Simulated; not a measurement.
# C9H17HfN: one molecule under many settings, part 2 of 2

Gaussian basis; the settings change from run to run.

### Step 7. BCCD(T)/def2-mTZVP

This run has atoms shaken by 0.03 Å, correlated electrons set to all, 1 DIIS vectors, high accuracy.

Contents of in.yaml:

```yaml
crystal:
  periodic: [false, false, false]
  atoms:
    - {symbol: C, position_ang: [-1.307621, -0.413868, -2.419420]}
    - {symbol: N, position_ang: [-0.241052, 0.289917, -1.712034]}
    - {symbol: C, position_ang: [0.757275, 0.829693, -2.659408]}
    - {symbol: Hf, position_ang: [-0.080099, 0.233089, 0.401879]}
    - {symbol: C, position_ang: [-2.222955, 0.570004, 1.000487]}
    - {symbol: C, position_ang: [0.951678, 2.199148, 0.802575]}
    - {symbol: C, position_ang: [0.594454, -0.962168, 2.545767]}
    - {symbol: C, position_ang: [1.736763, -0.763583, 1.739286]}
    - {symbol: C, position_ang: [1.615881, -1.468620, 0.557704]}
    - {symbol: C, position_ang: [0.314865, -2.172731, 0.677676]}
    - {symbol: C, position_ang: [-0.223486, -1.827552, 1.872171]}
    - {symbol: H, position_ang: [-0.903556, -1.218731, -3.003907]}
    - {symbol: H, position_ang: [-1.795051, 0.296001, -3.151645]}
    - {symbol: H, position_ang: [-2.039695, -0.789744, -1.712405]}
    - {symbol: H, position_ang: [0.305416, 1.542242, -3.312194]}
    - {symbol: H, position_ang: [1.566185, 1.284483, -1.980589]}
    - {symbol: H, position_ang: [1.209314, 0.034060, -3.182255]}
    - {symbol: H, position_ang: [-2.610377, 1.500760, 0.576817]}
    - {symbol: H, position_ang: [-2.934460, -0.225811, 0.814136]}
    - {symbol: H, position_ang: [-2.243820, 0.748753, 2.071709]}
    - {symbol: H, position_ang: [1.963312, 2.185437, 0.514392]}
    - {symbol: H, position_ang: [0.375734, 2.972090, 0.346826]}
    - {symbol: H, position_ang: [0.972346, 2.401318, 1.922451]}
    - {symbol: H, position_ang: [0.425370, -0.345035, 3.471088]}
    - {symbol: H, position_ang: [2.621454, -0.109097, 1.999797]}
    - {symbol: H, position_ang: [2.349673, -1.697216, -0.206877]}
    - {symbol: H, position_ang: [-0.108655, -2.852738, -0.109983]}
    - {symbol: H, position_ang: [-1.206336, -2.098616, 2.211936]}
basis:
  gaussian: {orbitals: def2-mTZVP}
hamiltonian: {xc: {name: HF}}
correlation: {method: bccd_t, electrons: all, diis_vectors: 1}
accuracy: high
```

Started as:

```sh
dft run in.yaml --threads 11 --pin off --events-out ev --progress --plain --max-ram 110592MiB --backend cuda --devices 0, --max-vram 75GiB
```

The log of the run, shortened:

```text
Functional definition: HF
  name "HF"
  cite "Fock, Z. Phys. 61, 126 (1930) doi:10.1007/BF01340294"
  parent pbe
[...]
6075 factors; integrals over basis functions are off by at most 7.0e-7 eV
[...]
mean field -12318.77938305 eV, -452.7067923583 hartree, gradient 7.1e-8 eV, S^2 0.000000; 0 other end points of the search recorded, 0 dependent functions left out
reference -12318.77938305 eV, -452.7067923583 hartree; 45, 45 occupied and 232, 232 virtual orbitals, 6075 factors
second order -50.17628059 eV of doubles, -0.00000000 eV of singles
cycle   1  -50.69365984 eV  change   -5.2e-1 eV  update   1.7e-1
[...]
cycle  34  -52.26915606 eV  change  -9.1e-10 eV  update   8.3e-9
perturbative correction -2.14806802 eV, -0.0789400437 hartree
Total energy: -12373.19660712 eV, -454.7065884579 hartree
```

Run time: 48 s. Hardware: 1 × H100 with 11 threads of AMD EPYC 7R13, shared host.

### Step 8. r2SCAN50/def2-TZVPD

Options: atoms shaken by 0.08 Å, D3(BJ) dispersion.

Contents of in.yaml:

```yaml
crystal:
  periodic: [false, false, false]
  atoms:
    - {symbol: C, position_ang: [-1.144662, -0.328590, -2.451873]}
    - {symbol: N, position_ang: [-0.169992, 0.319484, -1.579946]}
    - {symbol: C, position_ang: [0.817639, 0.754315, -2.527151]}
    - {symbol: Hf, position_ang: [-0.064068, 0.227120, 0.302430]}
    - {symbol: C, position_ang: [-2.262809, 0.674840, 0.979578]}
    - {symbol: C, position_ang: [0.943319, 2.280412, 0.898375]}
    - {symbol: C, position_ang: [0.663855, -0.959074, 2.440703]}
    - {symbol: C, position_ang: [1.898393, -0.746917, 1.785306]}
    - {symbol: C, position_ang: [1.613735, -1.494652, 0.399687]}
    - {symbol: C, position_ang: [0.333872, -2.282147, 0.580070]}
    - {symbol: C, position_ang: [-0.390415, -1.855681, 1.863296]}
    - {symbol: H, position_ang: [-1.020036, -1.485740, -3.064365]}
    - {symbol: H, position_ang: [-1.902195, 0.193632, -2.985547]}
    - {symbol: H, position_ang: [-2.087891, -0.871789, -1.607748]}
    - {symbol: H, position_ang: [0.331025, 1.507015, -3.253594]}
    - {symbol: H, position_ang: [1.508742, 1.239799, -1.893382]}
    - {symbol: H, position_ang: [1.380368, 0.065718, -3.204379]}
    - {symbol: H, position_ang: [-2.787558, 1.570408, 0.578035]}
    - {symbol: H, position_ang: [-2.904179, -0.184640, 0.704586]}
    - {symbol: H, position_ang: [-2.385415, 0.840350, 1.978818]}
    - {symbol: H, position_ang: [1.991419, 2.250541, 0.448453]}
    - {symbol: H, position_ang: [0.413572, 3.020306, 0.302706]}
    - {symbol: H, position_ang: [0.812674, 2.473671, 1.859605]}
    - {symbol: H, position_ang: [0.415787, -0.470719, 3.532923]}
    - {symbol: H, position_ang: [2.599141, -0.107234, 2.042741]}
    - {symbol: H, position_ang: [2.318345, -1.685404, -0.305396]}
    - {symbol: H, position_ang: [-0.091680, -2.785587, -0.070294]}
    - {symbol: H, position_ang: [-1.260393, -2.138457, 2.301395]}
basis:
  gaussian: {orbitals: def2-TZVPD}
hamiltonian: {xc: {name: r2SCAN50}, dispersion: d3bj}
```

Same command.

The log of the run, shortened:

```text
Warning: the engine holds no damping parameters fitted to this dispersion correction and functional, so the run takes those fitted to r2scan50 beside the three-body term, which d3bj leaves out (hamiltonian.dispersion, under Limitations)
Functional definition: r2SCAN50
  name "r2SCAN50"
  cite "Bursch, Neugebauer, Ehlert & Grimme, J. Chem. Phys. 156, 134105 (2022) doi:10.1063/5.0086040"
  cite "Furness, Kaplan, Ning, Perdew & Sun, J. Phys. Chem. Lett. 11, 8208 (2020) doi:10.1021/acs.jpclett.0c02405"
  cite "Furness, Kaplan, Ning, Perdew & Sun, J. Phys. Chem. Lett. 11, 9248 (2020) doi:10.1021/acs.jpclett.0c03077"
  parent r2scan
[...]
3603 factors; their error is unknown
[...]
mean field -12396.06468015 eV, -455.5469746411 hartree, gradient 4.2e-5 eV, S^2 0.000000; 0 other end points of the search recorded, 0 dependent functions left out
reference -12396.06469559 eV, -455.5469752084 hartree; 45, 45 occupied and 521, 521 virtual orbitals, 3603 factors
Total energy: -12396.40901379 eV, -455.5596286691 hartree
```

Run time: 3.1 s. Hardware: 1 × H100 with 11 threads of AMD EPYC 7R13, shared host.

### Step 9. revPBE0/def2-SVP

Set apart from the defaults: density fitting with def2-universal-jkfit.

Contents of in.yaml:

```yaml
crystal:
  periodic: [false, false, false]
  atoms:
    - {symbol: C, position_ang: [-1.289349, -0.400183, -2.419920]}
    - {symbol: N, position_ang: [-0.237206, 0.273489, -1.702642]}
    - {symbol: C, position_ang: [0.789967, 0.780988, -2.575723]}
    - {symbol: Hf, position_ang: [-0.106420, 0.263685, 0.329190]}
    - {symbol: C, position_ang: [-2.212494, 0.587583, 1.024257]}
    - {symbol: C, position_ang: [0.949211, 2.172237, 0.841657]}
    - {symbol: C, position_ang: [0.609448, -0.916257, 2.528173]}
    - {symbol: C, position_ang: [1.765371, -0.763856, 1.738246]}
    - {symbol: C, position_ang: [1.603177, -1.545369, 0.572296]}
    - {symbol: C, position_ang: [0.341425, -2.175729, 0.643974]}
    - {symbol: C, position_ang: [-0.273138, -1.782268, 1.853913]}
    - {symbol: H, position_ang: [-0.908089, -1.246692, -3.012155]}
    - {symbol: H, position_ang: [-1.806094, 0.278632, -3.114103]}
    - {symbol: H, position_ang: [-2.045749, -0.789914, -1.730973]}
    - {symbol: H, position_ang: [0.390587, 1.524511, -3.281019]}
    - {symbol: H, position_ang: [1.581775, 1.273581, -2.003037]}
    - {symbol: H, position_ang: [1.255456, -0.018681, -3.172743]}
    - {symbol: H, position_ang: [-2.592699, 1.484705, 0.515678]}
    - {symbol: H, position_ang: [-2.903134, -0.230412, 0.788649]}
    - {symbol: H, position_ang: [-2.287593, 0.766740, 2.102626]}
    - {symbol: H, position_ang: [1.996539, 2.215592, 0.520869]}
    - {symbol: H, position_ang: [0.421333, 2.988823, 0.328888]}
    - {symbol: H, position_ang: [0.935402, 2.397777, 1.913786]}
    - {symbol: H, position_ang: [0.416784, -0.423793, 3.470469]}
    - {symbol: H, position_ang: [2.621176, -0.150980, 1.977873]}
    - {symbol: H, position_ang: [2.314439, -1.641314, -0.235918]}
    - {symbol: H, position_ang: [-0.079627, -2.837307, -0.100014]}
    - {symbol: H, position_ang: [-1.250507, -2.085566, 2.197703]}
basis:
  gaussian: {orbitals: def2-SVP, fitting: {mean_field: def2-universal-jkfit}}
hamiltonian: {xc: {name: revPBE0}}
```

Started as:

```sh
dft run in.yaml --threads 11 --pin off --events-out ev --progress --plain --max-ram 110592MiB --backend cpu
```

The log of the run, shortened:

```text
Functional definition: revPBE0
  name "revPBE0"
  cite "Zhang & Yang, Phys. Rev. Lett. 80, 890 (1998) doi:10.1103/PhysRevLett.80.890"
  cite "Adamo & Barone, J. Chem. Phys. 110, 6158 (1999) doi:10.1063/1.478522"
  cite "Perdew, Burke & Ernzerhof, Phys. Rev. Lett. 77, 3865 (1996) doi:10.1103/PhysRevLett.77.3865"
[...]
1285 factors; integrals over basis functions are off by at most 2.2e-1 eV
[...]
mean field -12396.09217616 eV, -455.5479851008 hartree, gradient 6.0e-5 eV, S^2 0.000000; 0 other end points of the search recorded, 0 dependent functions left out
reference -12396.09224234 eV, -455.5479875329 hartree; 45, 45 occupied and 212, 212 virtual orbitals, 1285 factors
Total energy: -12396.09224234 eV, -455.5479875329 hartree
```

It took 2.6 s on 11 threads of AMD EPYC 7R13, shared host.

### Step 10. SVWN5/def2-mTZVP

Options: relativity set to none, high accuracy.

in.yaml: that of step 9 with these lines changed.

```diff
@@ -32,3 +32,5 @@
 basis:
-  gaussian: {orbitals: def2-SVP, fitting: {mean_field: def2-universal-jkfit}}
-hamiltonian: {xc: {name: revPBE0}}
+  gaussian: {orbitals: def2-mTZVP}
+hamiltonian: {xc: {name: SVWN5}, pseudopotentials: {relativity: none}}
+accuracy: high
+output: {forces: true}
```

Started as:

```sh
dft run in.yaml --threads 11 --pin off --events-out ev --progress --plain --max-ram 110592MiB --backend cuda --devices 0, --max-vram 75GiB
```

The log of the run:

```text
Functional definition: SVWN5
  name "SVWN5"
  cite "Dirac, Proc. Camb. Phil. Soc. 26, 376 (1930) doi:10.1017/S0305004100016108"
  cite "Slater, Phys. Rev. 81, 385 (1951) doi:10.1103/PhysRev.81.385"
  cite "Vosko, Wilk & Nusair, Can. J. Phys. 58, 1200 (1980) doi:10.1139/p80-159"
  exchange = slater_x
  correlation = vwn5_c
6058 factors; integrals over basis functions are off by at most 6.4e-7 eV
mean field evaluation 1: about -12255.8454 eV, gradient 1.5e2 eV
mean field evaluation 2: about -12078.9249 eV, gradient 3.0e2 eV
mean field evaluation 4: about -12301.6429 eV, gradient 4.5e1 eV
mean field evaluation 8: about -12306.3167 eV, gradient 8.2e-1 eV
mean field evaluation 16: about -12306.3165 eV, gradient 2.8e-4 eV
mean field -12306.31648672 eV, -452.2487893659 hartree, gradient 1.8e-8 eV, S^2 0.000000; 0 other end points of the search recorded, 0 dependent functions left out
the calculation of the forces begins
reference -12306.31649256 eV, -452.2487895806 hartree; 45, 45 occupied and 232, 232 virtual orbitals, 6058 factors
Total energy: -12306.31649256 eV, -452.2487895806 hartree
Atom 0 at    -1.289349    -0.400183    -2.419920 Å, force     0.404853     0.239297     0.307474 eV/Å
Atom 1 at    -0.237206     0.273489    -1.702642 Å, force    -0.026209     0.021182    -0.163739 eV/Å
Atom 2 at     0.789967     0.780988    -2.575723 Å, force    -0.374565    -0.205132     0.365791 eV/Å
Atom 3 at    -0.106420     0.263685     0.329190 Å, force     0.007972    -0.001592     0.022984 eV/Å
Atom 4 at    -2.212494     0.587583     1.024257 Å, force     0.513132    -0.099415    -0.161813 eV/Å
Atom 5 at     0.949211     2.172237     0.841657 Å, force    -0.239500    -0.479281    -0.124067 eV/Å
Atom 6 at     0.609448    -0.916257     2.528173 Å, force     0.070341    -0.182762    -0.353829 eV/Å
Atom 7 at     1.765371    -0.763856     1.738246 Å, force    -0.372647    -0.162995    -0.100068 eV/Å
Atom 8 at     1.603177    -1.545369     0.572296 Å, force    -0.320887     0.079501     0.276644 eV/Å
Atom 9 at     0.341425    -2.175729     0.643974 Å, force     0.155084     0.317062     0.251817 eV/Å
Atom 10 at    -0.273138    -1.782268     1.853913 Å, force     0.341124     0.197763    -0.139693 eV/Å
Atom 11 at    -0.908089    -1.246692    -3.012155 Å, force     0.129414    -0.239834    -0.172687 eV/Å
Atom 12 at    -1.806094     0.278632    -3.114103 Å, force    -0.136819     0.210121    -0.196000 eV/Å
Atom 13 at    -2.045749    -0.789914    -1.730973 Å, force    -0.236910    -0.109599     0.221344 eV/Å
Atom 14 at     0.390587     1.524511    -3.281019 Å, force    -0.133035     0.210892    -0.196551 eV/Å
Atom 15 at     1.581775     1.273581    -2.003037 Å, force     0.238972     0.161895     0.187329 eV/Å
Atom 16 at     1.255456    -0.018681    -3.172743 Å, force     0.120395    -0.244207    -0.171720 eV/Å
Atom 17 at    -2.592699     1.484705     0.515678 Å, force    -0.081643     0.219773    -0.138459 eV/Å
Atom 18 at    -2.903134    -0.230412     0.788649 Å, force    -0.179072    -0.224178    -0.055385 eV/Å
Atom 19 at    -2.287593     0.766740     2.102626 Å, force    -0.011454     0.023417     0.280842 eV/Å
Atom 20 at     1.996539     2.215592     0.520869 Å, force     0.280926     0.002121    -0.075763 eV/Å
Atom 21 at     0.421333     2.988823     0.328888 Å, force    -0.139710     0.190608    -0.136812 eV/Å
Atom 22 at     0.935402     2.397777     1.913786 Å, force     0.008962     0.041060     0.280214 eV/Å
Atom 23 at     0.416784    -0.423793     3.470469 Å, force    -0.066560     0.170147     0.324710 eV/Å
Atom 24 at     2.621176    -0.150980     1.977873 Å, force     0.297900     0.223531     0.084559 eV/Å
Atom 25 at     2.314439    -1.641314    -0.235918 Å, force     0.243168    -0.033029    -0.279071 eV/Å
Atom 26 at    -0.079627    -2.837307    -0.100014 Å, force    -0.144950    -0.227803    -0.259157 eV/Å
Atom 27 at    -1.250507    -2.085566     2.197703 Å, force    -0.348282    -0.098541     0.121107 eV/Å
Dipole moment:     0.075069    -0.170424    -0.275163 e Å
```

Wall time 5 s (1 × H100 with 11 threads of AMD EPYC 7R13, shared host).

Largest force 0.562 eV/Å, dipole 1.60 D.

### Step 11. All runs side by side

```
              level  charge  multiplicity  geometry  functions  energy (eV)   time
    PBE/def2-mTZVPP       1             2    shaken        316   -12389.760  5.5 s
 wB97X-V/def2-mTZVP       0             1   relaxed        277   -12407.520  3.1 s
 B3LYP/x2c-TZVPPall       0             1    shaken        645  -421476.935  5.5 s
  r2SCANh/def2-SVPD       0             1   relaxed        371   -12394.118  3.7 s
   B3LYP/def2-TZVPD       0             1    shaken        566   -12384.011  3.9 s
 BCCD(T)/def2-mTZVP       0             1    shaken        277   -12373.197   48 s
r2SCAN50/def2-TZVPD       0             1    shaken        566   -12396.409  3.1 s
   revPBE0/def2-SVP       0             1   relaxed        257   -12396.092  2.6 s
   SVWN5/def2-mTZVP       0             1   relaxed        277   -12306.316    5 s
```

### Step 12. Outcome

The summary covers parts 1 to 2.

| quantity | value |
| --- | --- |
| runs | 9 |
| quickest | revPBE0/def2-SVP, 2.6 s |
| slowest | BCCD(T)/def2-mTZVP, 48 s |
| spread of total energies, same state and geometry | 101.2 eV |
| dipole, same state and geometry | 1.51 to 1.66 D |

In words: BCCD(T)/def2-mTZVP took 18 times as long as revPBE0/def2-SVP. The jobs differ in tasks and options as well as level. The totals spread over 101 eV; they can't be compared across methods or bases. At the PBE0-D4/def2-TZVP geometry and in the same state, runs without warnings or point charges leave forces up to 0.56 eV/Å (SVWN5/def2-mTZVP), against 64.5 eV/Å where the atoms were moved. At that geometry and state the dipole changes by 10 % between the lowest and highest value.
